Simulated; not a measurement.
# ZnPt3: under pressure, part 2 of 4

This session takes ZnPt3 and sets out to follow cell and modes under pressure.

DFT LDA, scalar-relativistic, plane waves, PAW. The steps go on from the part before.

## 4. Elastic constants at 5 GPa

Contents of input.yaml:

```yaml
crystal:
  lattice:
    - [3.8258257825, 0.0, 0.0]
    - [0.0, 3.8258257825, 0.0]
    - [0.0, 0.0, 3.8258257825]
  atoms:
    - { symbol: Zn, position: [0.0, 0.0, 0.0] }
    - { symbol: Pt, position: [0.0, 0.5, 0.5] }
    - { symbol: Pt, position: [0.5, 0.0, 0.5] }
    - { symbol: Pt, position: [0.5, 0.5, 0.0] }
basis:
  ecutwfc: 420
kpoints:
  mp_grid: { grid: [12, 12, 12] }
hamiltonian:
  xc: lda
scf:
  occupations: { method: fermi_dirac, width: 0.15 }
output:
  forces: true
  stress: true
  eigenvalues: true
elastic:
  mode: relaxed_ion
  amplitude: 0.005
  stencil: two_point
```

Run with:

```
$ dft run input.yaml --threads 1 --pin off --max-ram 3072MiB --backend cpu --events-out ev --progress --plain --runs-dir out
```

Output:

```text
Warning: RAYON_NUM_THREADS=1 ignored (pool sized by the plan → 1); use --threads N
band count auto-derived: 42 (N_el = 66.0; filled up to band 33; 40 by the electrons, moments and atoms)
Engine: dft, aarch64-unknown-linux-gnu
Pseudopotentials: kind: paw
Pseudopotential: Zn, paw, valence charge 12, recommended cutoff 420 eV (normal), Zn.paw
Pseudopotential: Pt, paw, valence charge 18, recommended cutoff 420 eV (normal), Pt.paw
Functional definition: SPW92
  exchange = slater_x
  correlation = pw_c
Crystal: 4 atoms, lattice volume = 55.998 Å³
Basis set: ecut = 420 eV, 1045 PW (Γ)
Bands: 42, of which v1, the nominal top of the filled ones, is band 33 counted from 1 (32 counted from 0)
Symmetry: 48 space group operations
Space group: Pm-3m (ITA 221), of the structure as read, at distance tolerance 3.8e-5 Å
k-points: 84 of 1728
Non-local potential: Zn, projectors of the file, l = 0: 2, l = 1: 2, l = 2: 3, l = 3: 1
Non-local potential: Pt, projectors of the file, l = 0: 3, l = 1: 2, l = 2: 2, l = 3: 1
PAW form: soft (Blöchl's): semilocal exchange-correlation on the pseudo side does not see the compensation charge
PAW frozen core: Zn, regenerated for the run's functional, and the local potential with it (the file was generated under x = pbe(κ = 0.804, μ = 0.2195149727645171), c = pbe(β = 0.06672455060314922))
PAW frozen core: Pt, regenerated for the run's functional, and the local potential with it (the file was generated under x = pbe(κ = 0.804, μ = 0.2195149727645171), c = pbe(β = 0.06672455060314922))
PAW one-centre angular grid: Zn, 590 points (default); XC on 64 Gauss nodes
PAW one-centre angular grid: Pt, 590 points (default); XC on 64 Gauss nodes
Initial density: superposition of atomic densities (neutral atoms: chi_scale 0, normalization atom), corrected by the library's trained network
Initial wavefunctions: pseudopotential atomic-orbital guess
Functional: x = slater, c = lda
SCF iter   1: F=—  HF=-39982.623649 eV  |F-HF|=—  |Δ(HF+E_count)|=         —  Δρ=8.45e-3  dr2=2.58e-2  ethr=1.77e-3  ⟨swp⟩=5.5  Hψ=13118  notcnv=0  defer=16
preconditioner: auto → Kerker (q_TF=auto, 2.804 Å⁻¹)  [metal: Δε(μ)=0.021 eV  Ē_g=11.655 eV  σ=0.150 eV  W_gap=0.03  n_scr=18 (ndim 8)  ℏωp=32.2 eV  f_vac=0.000  D(μ)=2.91/eV (n_scr^D=26)]
SCF iter   2: F=—  HF=-39982.618976 eV  |F-HF|=—  |Δ(HF+E_count)|=   4.67e-3  Δρ=4.12e-3  dr2=7.51e-3  ethr=3.91e-5  ⟨swp⟩=2.0  Hψ=4982  notcnv=0  defer=14
SCF iter   3: F=—  HF=-39982.617298 eV  |F-HF|=—  |Δ(HF+E_count)|=   1.68e-3  Δρ=1.65e-3  dr2=7.07e-4  ethr=1.14e-5  ⟨swp⟩=2.0  Hψ=4852  notcnv=0  defer=14
SCF iter   4: F=—  HF=-39982.616913 eV  |F-HF|=—  |Δ(HF+E_count)|=   3.85e-4  Δρ=4.05e-4  dr2=1.06e-4  ethr=1.07e-6  ⟨swp⟩=2.0  Hψ=4749  notcnv=0  defer=14
SCF iter   5: F=—  HF=-39982.616879 eV  |F-HF|=—  |Δ(HF+E_count)|=   3.38e-5  Δρ=9.81e-5  dr2=1.22e-5  ethr=1.60e-7  ⟨swp⟩=2.3  Hψ=5720  notcnv=0  defer=14
SCF iter   6: F=—  HF=-39982.616883 eV  |F-HF|=—  |Δ(HF+E_count)|=   3.92e-6  Δρ=2.26e-5  dr2=1.49e-7  ethr=1.85e-8  ⟨swp⟩=2.0  Hψ=4780  notcnv=0  defer=14
SCF iter   7: F=—  HF=-39982.616881 eV  |F-HF|=—  |Δ(HF+E_count)|=   1.64e-6  Δρ=6.13e-6  dr2=1.91e-8  ethr=2.26e-10  ⟨swp⟩=2.2  Hψ=5376  notcnv=0  defer=14
SCF iter   8: F=—  HF=-39982.616881 eV  |F-HF|=—  |Δ(HF+E_count)|=   7.22e-9  Δρ=1.23e-6  dr2=1.20e-9  ethr=2.90e-11  ⟨swp⟩=2.0  Hψ=4880  notcnv=0  defer=14
SCF iter   9: F=—  HF=-39982.616881 eV  |F-HF|=—  |Δ(HF+E_count)|=  1.82e-10  Δρ=4.70e-7  dr2=1.48e-10  ethr=1.82e-12  ⟨swp⟩=2.0  Hψ=4918  notcnv=0  defer=14
SCF iter  10: F=—  HF=-39982.616881 eV  |F-HF|=—  |Δ(HF+E_count)|=  3.64e-11  Δρ=8.14e-8  dr2=2.86e-12  ethr=2.24e-13 (applied; sched 1.00e-12)  ⟨swp⟩=2.0  Hψ=4898  notcnv=0  defer=122
SCF iter  11: F=—  HF=-39982.616881 eV  |F-HF|=—  |Δ(HF+E_count)|=  1.46e-11  Δρ=3.14e-8  dr2=3.40e-13  ethr=4.33e-15 (applied; sched 1.00e-12)  ⟨swp⟩=2.0  Hψ=5093  notcnv=0  defer=147
SCF iter  12: F=—  HF=-39982.616881 eV  |F-HF|=—  |Δ(HF+E_count)|=    0.00e0  Δρ=1.02e-8  dr2=3.25e-14  ethr=1.00e-12  ⟨swp⟩=8.2  Hψ=14265  notcnv=0
SCF iter  13: F=-39982.616881 eV  HF=-39982.616881 eV  |F-HF|=2.18e-11  |Δ(HF+E_count)|=  7.28e-12  Δρ=1.89e-9  dr2=9.68e-16  ethr=1.00e-12  ⟨swp⟩=3.8  Hψ=8620  notcnv=0
SCF 1 converged in 13 iterations: F = -39982.616881 eV  dr2 = 9.68e-16
Crystal: 4 atoms, lattice volume = 55.718 Å³
Symmetry: 16 space group operations
k-points: 196 of 1728
Initial density: handed on by an earlier stage of this run
Initial wavefunctions: those handed on with the density
iter 1 solved again at ethr=6.01e-7 eV; its pass at ethr=3.10e-3 eV (dr2=3.97e-4 eV) is discarded
SCF iter   1: F=—  HF=-39982.606573 eV  |F-HF|=—  |Δ(HF+E_count)|=         —  Δρ=7.63e-4  dr2=2.43e-4  ethr=6.01e-7  ⟨swp⟩=2.5  Hψ=34575  notcnv=0  defer=88
preconditioner: auto → Kerker (q_TF=auto, 2.806 Å⁻¹)  [metal: Δε(μ)=0.006 eV  Ē_g=11.716 eV  σ=0.150 eV  W_gap=0.01  n_scr=18 (ndim 8)  ℏωp=32.2 eV  f_vac=0.000  D(μ)=2.91/eV (n_scr^D=26)]
SCF iter   2: F=—  HF=-39982.606529 eV  |F-HF|=—  |Δ(HF+E_count)|=   4.40e-5  Δρ=4.12e-4  dr2=7.24e-5  ethr=3.69e-7  ⟨swp⟩=1.0  Hψ=7894  notcnv=0  defer=88
SCF iter   3: F=—  HF=-39982.606512 eV  |F-HF|=—  |Δ(HF+E_count)|=   1.72e-5  Δρ=1.52e-4  dr2=1.34e-5  ethr=1.10e-7  ⟨swp⟩=2.0  Hψ=9622  notcnv=0  defer=88
SCF iter   4: F=—  HF=-39982.606508 eV  |F-HF|=—  |Δ(HF+E_count)|=   4.56e-6  Δρ=4.32e-5  dr2=1.57e-6  ethr=2.02e-8  ⟨swp⟩=2.0  Hψ=11571  notcnv=0  defer=88
SCF iter   5: F=—  HF=-39982.606509 eV  |F-HF|=—  |Δ(HF+E_count)|=   1.23e-6  Δρ=1.50e-5  dr2=1.02e-7  ethr=2.38e-9  ⟨swp⟩=2.1  Hψ=11051  notcnv=0  defer=88
SCF iter   6: F=—  HF=-39982.606509 eV  |F-HF|=—  |Δ(HF+E_count)|=   2.74e-8  Δρ=3.44e-6  dr2=4.91e-9  ethr=1.54e-10  ⟨swp⟩=2.0  Hψ=11528  notcnv=0  defer=88
SCF iter   7: F=—  HF=-39982.606509 eV  |F-HF|=—  |Δ(HF+E_count)|=   1.43e-9  Δρ=5.85e-7  dr2=1.77e-10  ethr=7.45e-12  ⟨swp⟩=2.1  Hψ=11294  notcnv=0  defer=88
SCF iter   8: F=—  HF=-39982.606509 eV  |F-HF|=—  |Δ(HF+E_count)|=  2.91e-11  Δρ=1.94e-7  dr2=2.42e-11  ethr=2.67e-13 (applied; sched 1.00e-12)  ⟨swp⟩=2.1  Hψ=11518  notcnv=0  defer=274
SCF iter   9: F=—  HF=-39982.606509 eV  |F-HF|=—  |Δ(HF+E_count)|=  2.91e-11  Δρ=3.15e-8  dr2=4.30e-13  ethr=3.67e-14 (applied; sched 1.00e-12)  ⟨swp⟩=2.0  Hψ=11383  notcnv=0  defer=338
SCF iter  10: F=-39982.606509 eV  HF=-39982.606509 eV  |F-HF|=7.28e-12  |Δ(HF+E_count)|=  1.46e-11  Δρ=1.20e-8  dr2=9.38e-14  ethr=1.00e-12  ⟨swp⟩=4.0  Hψ=27587  notcnv=0
SCF 2 converged in 10 iterations: F = -39982.606509 eV  dr2 = 9.38e-14
Crystal: 4 atoms, lattice volume = 56.278 Å³
Basis set: ecut = 420 eV, 1093 PW (Γ)
iter 1 solved again at ethr=3.96e-10 eV; its pass at ethr=3.10e-3 eV (dr2=2.61e-7 eV) is discarded
SCF iter   1: F=—  HF=-39982.624051 eV  |F-HF|=—  |Δ(HF+E_count)|=         —  Δρ=3.82e-5  dr2=2.72e-7  ethr=3.96e-10  ⟨swp⟩=2.7  Hψ=34258  notcnv=0  defer=97
preconditioner: auto → Kerker (q_TF=auto, 2.802 Å⁻¹)  [metal: Δε(μ)=0.008 eV  Ē_g=11.612 eV  σ=0.150 eV  W_gap=0.01  n_scr=18 (ndim 8)  ℏωp=32.1 eV  f_vac=0.000  D(μ)=2.95/eV (n_scr^D=26)]
SCF iter   2: F=—  HF=-39982.624051 eV  |F-HF|=—  |Δ(HF+E_count)|=   1.14e-7  Δρ=1.88e-5  dr2=6.29e-8  ethr=3.96e-10  ⟨swp⟩=1.1  Hψ=7921  notcnv=0  defer=97
SCF iter   3: F=—  HF=-39982.624051 eV  |F-HF|=—  |Δ(HF+E_count)|=   4.08e-8  Δρ=2.47e-6  dr2=2.97e-9  ethr=9.54e-11  ⟨swp⟩=2.5  Hψ=11754  notcnv=0  defer=97
SCF iter   4: F=—  HF=-39982.624051 eV  |F-HF|=—  |Δ(HF+E_count)|=  3.64e-10  Δρ=1.18e-6  dr2=7.93e-10  ethr=4.50e-12  ⟨swp⟩=2.0  Hψ=11483  notcnv=0  defer=97
SCF iter   5: F=—  HF=-39982.624051 eV  |F-HF|=—  |Δ(HF+E_count)|=  3.06e-10  Δρ=4.87e-7  dr2=1.23e-10  ethr=1.20e-12  ⟨swp⟩=2.0  Hψ=9946  notcnv=0  defer=97
SCF iter   6: F=—  HF=-39982.624051 eV  |F-HF|=—  |Δ(HF+E_count)|=  1.46e-11  Δρ=1.16e-7  dr2=9.55e-12  ethr=1.86e-13 (applied; sched 1.00e-12)  ⟨swp⟩=2.1  Hψ=11396  notcnv=0  defer=321
SCF iter   7: F=—  HF=-39982.624051 eV  |F-HF|=—  |Δ(HF+E_count)|=    0.00e0  Δρ=2.77e-8  dr2=4.32e-13  ethr=1.45e-14 (applied; sched 1.00e-12)  ⟨swp⟩=2.1  Hψ=11805  notcnv=0  defer=338
SCF iter   8: F=-39982.624051 eV  HF=-39982.624051 eV  |F-HF|=0.00e0  |Δ(HF+E_count)|=    0.00e0  Δρ=6.61e-9  dr2=2.00e-14  ethr=1.00e-12  ⟨swp⟩=4.0  Hψ=27414  notcnv=0
SCF 3 converged in 8 iterations: F = -39982.624051 eV  dr2 = 2.00e-14
Basis set: ecut = 420 eV, 1053 PW (Γ)
Symmetry: 8 space group operations
k-points: 301 of 1728
iter 1 solved again at ethr=2.33e-7 eV; its pass at ethr=3.10e-3 eV (dr2=1.54e-4 eV) is discarded
SCF iter   1: F=—  HF=-39982.616327 eV  |F-HF|=—  |Δ(HF+E_count)|=         —  Δρ=5.19e-4  dr2=3.71e-5  ethr=2.33e-7  ⟨swp⟩=3.0  Hψ=56953  notcnv=0  defer=198
preconditioner: auto → Kerker (q_TF=auto, 2.804 Å⁻¹)  [metal: Δε(μ)=0.011 eV  Ē_g=11.664 eV  σ=0.150 eV  W_gap=0.02  n_scr=18 (ndim 8)  ℏωp=32.2 eV  f_vac=0.000  D(μ)=2.93/eV (n_scr^D=26)]
SCF iter   2: F=—  HF=-39982.616322 eV  |F-HF|=—  |Δ(HF+E_count)|=   4.82e-6  Δρ=2.73e-4  dr2=1.07e-5  ethr=5.62e-8  ⟨swp⟩=1.0  Hψ=12113  notcnv=0  defer=198
SCF iter   3: F=—  HF=-39982.616315 eV  |F-HF|=—  |Δ(HF+E_count)|=   6.70e-6  Δρ=2.37e-5  dr2=1.64e-7  ethr=1.62e-8  ⟨swp⟩=2.5  Hψ=19433  notcnv=0  defer=198
SCF iter   4: F=—  HF=-39982.616317 eV  |F-HF|=—  |Δ(HF+E_count)|=   1.39e-6  Δρ=5.31e-6  dr2=9.46e-9  ethr=2.49e-10  ⟨swp⟩=2.0  Hψ=16070  notcnv=0  defer=198
SCF iter   5: F=—  HF=-39982.616317 eV  |F-HF|=—  |Δ(HF+E_count)|=   2.15e-9  Δρ=3.68e-6  dr2=4.25e-9  ethr=1.43e-11  ⟨swp⟩=2.0  Hψ=18365  notcnv=0  defer=198
SCF iter   6: F=—  HF=-39982.616317 eV  |F-HF|=—  |Δ(HF+E_count)|=   3.06e-9  Δρ=8.83e-7  dr2=2.83e-10  ethr=6.44e-12  ⟨swp⟩=2.0  Hψ=17252  notcnv=0  defer=198
SCF iter   7: F=—  HF=-39982.616317 eV  |F-HF|=—  |Δ(HF+E_count)|=  1.46e-10  Δρ=1.24e-7  dr2=7.95e-12  ethr=4.29e-13 (applied; sched 1.00e-12)  ⟨swp⟩=2.0  Hψ=17532  notcnv=0  defer=495
SCF iter   8: F=—  HF=-39982.616317 eV  |F-HF|=—  |Δ(HF+E_count)|=  1.46e-11  Δρ=1.71e-8  dr2=1.94e-13  ethr=1.20e-14 (applied; sched 1.00e-12)  ⟨swp⟩=2.0  Hψ=18251  notcnv=0  defer=529
SCF iter   9: F=-39982.616317 eV  HF=-39982.616317 eV  |F-HF|=1.46e-11  |Δ(HF+E_count)|=    0.00e0  Δρ=2.89e-9  dr2=3.78e-15  ethr=1.00e-12  ⟨swp⟩=4.0  Hψ=39751  notcnv=0
SCF 4 converged in 9 iterations: F = -39982.616317 eV  dr2 = 3.78e-15
iter 1 solved again at ethr=2.38e-10 eV; its pass at ethr=3.10e-3 eV (dr2=1.57e-7 eV) is discarded
SCF iter   1: F=—  HF=-39982.616317 eV  |F-HF|=—  |Δ(HF+E_count)|=         —  Δρ=2.19e-5  dr2=1.53e-7  ethr=2.38e-10  ⟨swp⟩=2.5  Hψ=51636  notcnv=0  defer=188
preconditioner: auto → Kerker (q_TF=auto, 2.804 Å⁻¹)  [metal: Δε(μ)=0.012 eV  Ē_g=11.664 eV  σ=0.150 eV  W_gap=0.02  n_scr=18 (ndim 8)  ℏωp=32.2 eV  f_vac=0.000  D(μ)=2.93/eV (n_scr^D=26)]
SCF iter   2: F=—  HF=-39982.616317 eV  |F-HF|=—  |Δ(HF+E_count)|=   1.10e-8  Δρ=1.02e-5  dr2=3.37e-8  ethr=2.31e-10  ⟨swp⟩=1.0  Hψ=12117  notcnv=0  defer=188
SCF iter   3: F=—  HF=-39982.616317 eV  |F-HF|=—  |Δ(HF+E_count)|=   2.57e-9  Δρ=3.31e-6  dr2=4.72e-9  ethr=5.10e-11  ⟨swp⟩=2.2  Hψ=16258  notcnv=0  defer=188
SCF iter   4: F=—  HF=-39982.616317 eV  |F-HF|=—  |Δ(HF+E_count)|=   1.82e-9  Δρ=8.88e-7  dr2=4.44e-10  ethr=7.15e-12  ⟨swp⟩=2.0  Hψ=17553  notcnv=0  defer=188
SCF iter   5: F=—  HF=-39982.616317 eV  |F-HF|=—  |Δ(HF+E_count)|=  1.46e-11  Δρ=3.41e-7  dr2=3.14e-11  ethr=6.72e-13 (applied; sched 1.00e-12)  ⟨swp⟩=2.0  Hψ=17064  notcnv=0  defer=245
SCF iter   6: F=—  HF=-39982.616317 eV  |F-HF|=—  |Δ(HF+E_count)|=  7.28e-12  Δρ=6.92e-8  dr2=2.89e-12  ethr=4.75e-14 (applied; sched 1.00e-12)  ⟨swp⟩=2.0  Hψ=19020  notcnv=0  defer=528
SCF iter   7: F=—  HF=-39982.616317 eV  |F-HF|=—  |Δ(HF+E_count)|=    0.00e0  Δρ=2.25e-8  dr2=2.90e-13  ethr=4.38e-15 (applied; sched 1.00e-12)  ⟨swp⟩=2.5  Hψ=18183  notcnv=0  defer=529
SCF iter   8: F=-39982.616317 eV  HF=-39982.616317 eV  |F-HF|=1.46e-11  |Δ(HF+E_count)|=  1.46e-11  Δρ=3.34e-9  dr2=9.93e-15  ethr=1.00e-12  ⟨swp⟩=4.0  Hψ=40305  notcnv=0
SCF 5 converged in 8 iterations: F = -39982.616317 eV  dr2 = 9.93e-15
SCF converged after 13 iterations
Free energy (F): -39982.616881 eV
Harris-Foulkes:  -39982.616881 eV  (|F-HF|=2.18e-11)
Internal energy: -39982.405251 eV  (E = F + TS)
E sigma→0 (E₀):  -39982.511066 eV
Entropy (-TS):   -0.211630 eV (-52.908 meV/atom)
Fermi energy:    21.657315 eV
--- Per-component energies (eV) ---
  E_band       = -302.273890
  E_kinetic    = 2055.226270
  E_local      = -5768.330986  (includes V_loc(G=0)·N_el)
  E_nonlocal   = 1236.550649
  E_hartree    = 2212.540566
  E_xc         = -921.117159
  E_vxc        = -967.508227  (∫ρ·V_xc dr)
  E_paw        = -29289.487409  (= ΣΔE_a)
  E_vpaw       = -1283.292836  (= ΣTr[D̂ρ^β])
  E_aug_tail   = 0.000109  (compensation charges beyond the density's cutoff)
  E_ewald      = -9510.736041
  E_core_change = 2.948750  (= ΣΔE_core)
  E_smearing   = -0.211630  (= −TS)
  E_closure    = -0.000000  (closes the sum)
  Σ components = -39982.616881   (vs F -39982.616881, Δ=0.00e0)
--- Forces (eV/Å), atoms counted from 1 ---
  atom   1  Zn     0.00000000    -0.00000000    -0.00000000
  atom   2  Pt     0.00000000     0.00000000     0.00000000
  atom   3  Pt     0.00000000    -0.00000000    -0.00000000
  atom   4  Pt     0.00000000     0.00000000    -0.00000000
  max |Σ_I F_I| component: 8.89e-29 eV/Å
--- Stress (GPa, compression-positive) ---
        5.011185      -0.000000      -0.000000
       -0.000000       5.011185       0.000000
        0.000000       0.000000       5.011185
  P = ⅓ Tr σ = 5.0112 GPa (50.112 kbar)
--- Band table (eV; the first three rows and the last of 84) ---
  k-point 0: bands = ["-76.9563", "-76.9085", "-76.9085", "-31.2995", "-31.2995", "-31.2995", "-31.0089", "-31.0089", "-31.0089", "-30.8798", "-30.8798", "-30.8798", "10.9082", "13.8193", "13.8193", "13.9752", "14.0846", "14.0846", "14.0846", "16.0815", "16.0815", "16.0815", "16.8626", "16.8626", "19.7365", "19.7365", "19.7365", "20.9496", "20.9496", "22.0166", "22.5136", "22.5136", "22.5136", "22.6942", "22.6942", "22.6942", "28.8926", "30.2705", "30.2705", "31.7242", "31.7242", "31.7242"]
  k-point 1: bands = ["-76.9555", "-76.9093", "-76.9085", "-31.2956", "-31.2956", "-31.2929", "-31.0100", "-31.0100", "-31.0092", "-30.8874", "-30.8828", "-30.8828", "11.0021", "13.8460", "13.8575", "14.0397", "14.1043", "14.1154", "14.1154", "16.0722", "16.1127", "16.1127", "16.8155", "16.9033", "19.5962", "19.5962", "19.7047", "20.8314", "20.9460", "21.8635", "21.8635", "21.9243", "22.2895", "22.5139", "23.4567", "23.4567", "28.8917", "30.2443", "30.3210", "31.8124", "31.8124", "32.2002"]
  k-point 2: bands = ["-76.9534", "-76.9113", "-76.9085", "-31.2844", "-31.2844", "-31.2734", "-31.0136", "-31.0136", "-31.0101", "-30.9096", "-30.8909", "-30.8909", "11.2799", "13.9164", "13.9619", "14.1599", "14.2033", "14.2033", "14.2292", "16.0449", "16.2029", "16.2029", "16.6683", "17.0297", "19.2435", "19.2435", "19.6184", "20.4774", "20.9291", "21.2093", "21.2093", "21.3865", "21.6607", "22.5146", "24.4164", "24.4164", "28.3910", "30.1715", "31.1998", "31.9006", "31.9006", "33.1084"]
  k-point 83: bands = ["-76.9243", "-76.9243", "-76.9243", "-31.4677", "-31.2228", "-31.2228", "-31.2228", "-30.9330", "-30.9330", "-30.8648", "-30.8648", "-30.8648", "13.7002", "13.7002", "13.7002", "13.7590", "14.7609", "14.7609", "15.7563", "15.7563", "15.7563", "17.6176", "17.6176", "17.6176", "19.5863", "19.5863", "19.5863", "20.2768", "20.2768", "20.2768", "20.3266", "20.3266", "21.2266", "22.0178", "22.0178", "22.0178", "26.2644", "27.0702", "27.0702", "27.0702", "36.6768", "36.8787"]
--- Elastic constants: 2 strain directions × 2 members + reference (group order 48) ---
  dense FFT box of the reference and of every strained cell: 27×27×27
  strains applied: 11, 23; error gains: componentwise 1.00 (the most a stress slope's error grows in a printed constant), spectral 1.73 (1 for all six strains in a standard setting)
  C = ∂σ_k/∂η_j (tension-positive GPa; Voigt order 11 22 33 23 13 12):
       366.597    248.932    248.932     -0.000     -0.000     -0.000
       248.932    366.597    248.932     -0.000     -0.000     -0.000
       248.932    248.932    366.597     -0.000     -0.000     -0.000
         0.000     -0.000     -0.000    126.855      0.000      0.000
         0.000      0.000     -0.000      0.000    126.855     -0.000
        -0.000      0.000     -0.000      0.000      0.000    126.855
  reference stress σ⁰ (GPa):     -5.011     -5.011     -5.011     -0.000      0.000      0.000
  C* (energy form; C + prestress term) asymmetry max|C*_kj − C*_jk| = 5.684e-14 GPa — a small one proves nothing (zero by symmetry where the batch's group is 432, −43m or m−3m); a large one is finite-difference/SCF noise where every solve meets its electron count
  moduli (Voigt/Reuss/Hill, GPa): K = 288.15/288.15/288.15   G = 99.65/86.74/93.19   E = 252.37   ν = 0.354
  mechanically stable: yes (min eigenvalue of sym C = 117.66 GPa)
  strain η (Voigt 11):  stress-route row diagonal C_11 = 366.60 GPa, energy-path curvature d²(F+E_count+ΔE)/dδ²/Ω₀ = 366.62 GPa
         δ    σ_11 (GPa)             F (eV)   n_scf  n_hpsi   n_pw
    -5.000e-3      -6.8720      -39982.6065088      10  151469   1108   relax 0 steps, max|allowed force component| 2.15e-29 eV/Å
     5.000e-3      -3.2060      -39982.6240509       8  129397   1117   relax 0 steps, max|allowed force component| 1.32e-29 eV/Å
  strain η (Voigt 23):  stress-route row diagonal C_44 = 126.86 GPa, energy-path curvature d²(F+E_count+ΔE)/dδ²/Ω₀ = 129.40 GPa
         δ    σ_23 (GPa)             F (eV)   n_scf  n_hpsi   n_pw
    -5.000e-3      -0.6343      -39982.6163167       9  221022   1110   relax 0 steps, max|allowed force component| 9.47e-30 eV/Å
     5.000e-3       0.6343      -39982.6163167       8  197414   1110   relax 0 steps, max|allowed force component| 4.19e-29 eV/Å
```

Run time: 2 min. Hardware: 1 thread of Arm Neoverse V2, shared host; peak memory 0.76 GiB.

The cell stands under 5.0 GPa, so these are stress–strain coefficients at that pressure.

What follows for a polycrystal (Hill averages; density 19.293 g/cm³):

| quantity | value |
| --- | --- |
| bulk modulus B | 288.2 GPa |
| shear modulus G | 93.2 GPa |
| B/G | 3.09 |
| universal anisotropy index | 0.74 |
| sound speeds v_l, v_t | 4623, 2198 m/s |
| Debye temperature Θ | 305 K |

Young's modulus by Cartesian direction:

```
direction  E (GPa)
(1, 0, 0)      165
(0, 1, 0)      165
(0, 0, 1)      165
(1, 1, 0)      265
(1, 0, 1)      265
(0, 1, 1)      265
(1, 1, 1)      332
```

[end of part 2 of 4]
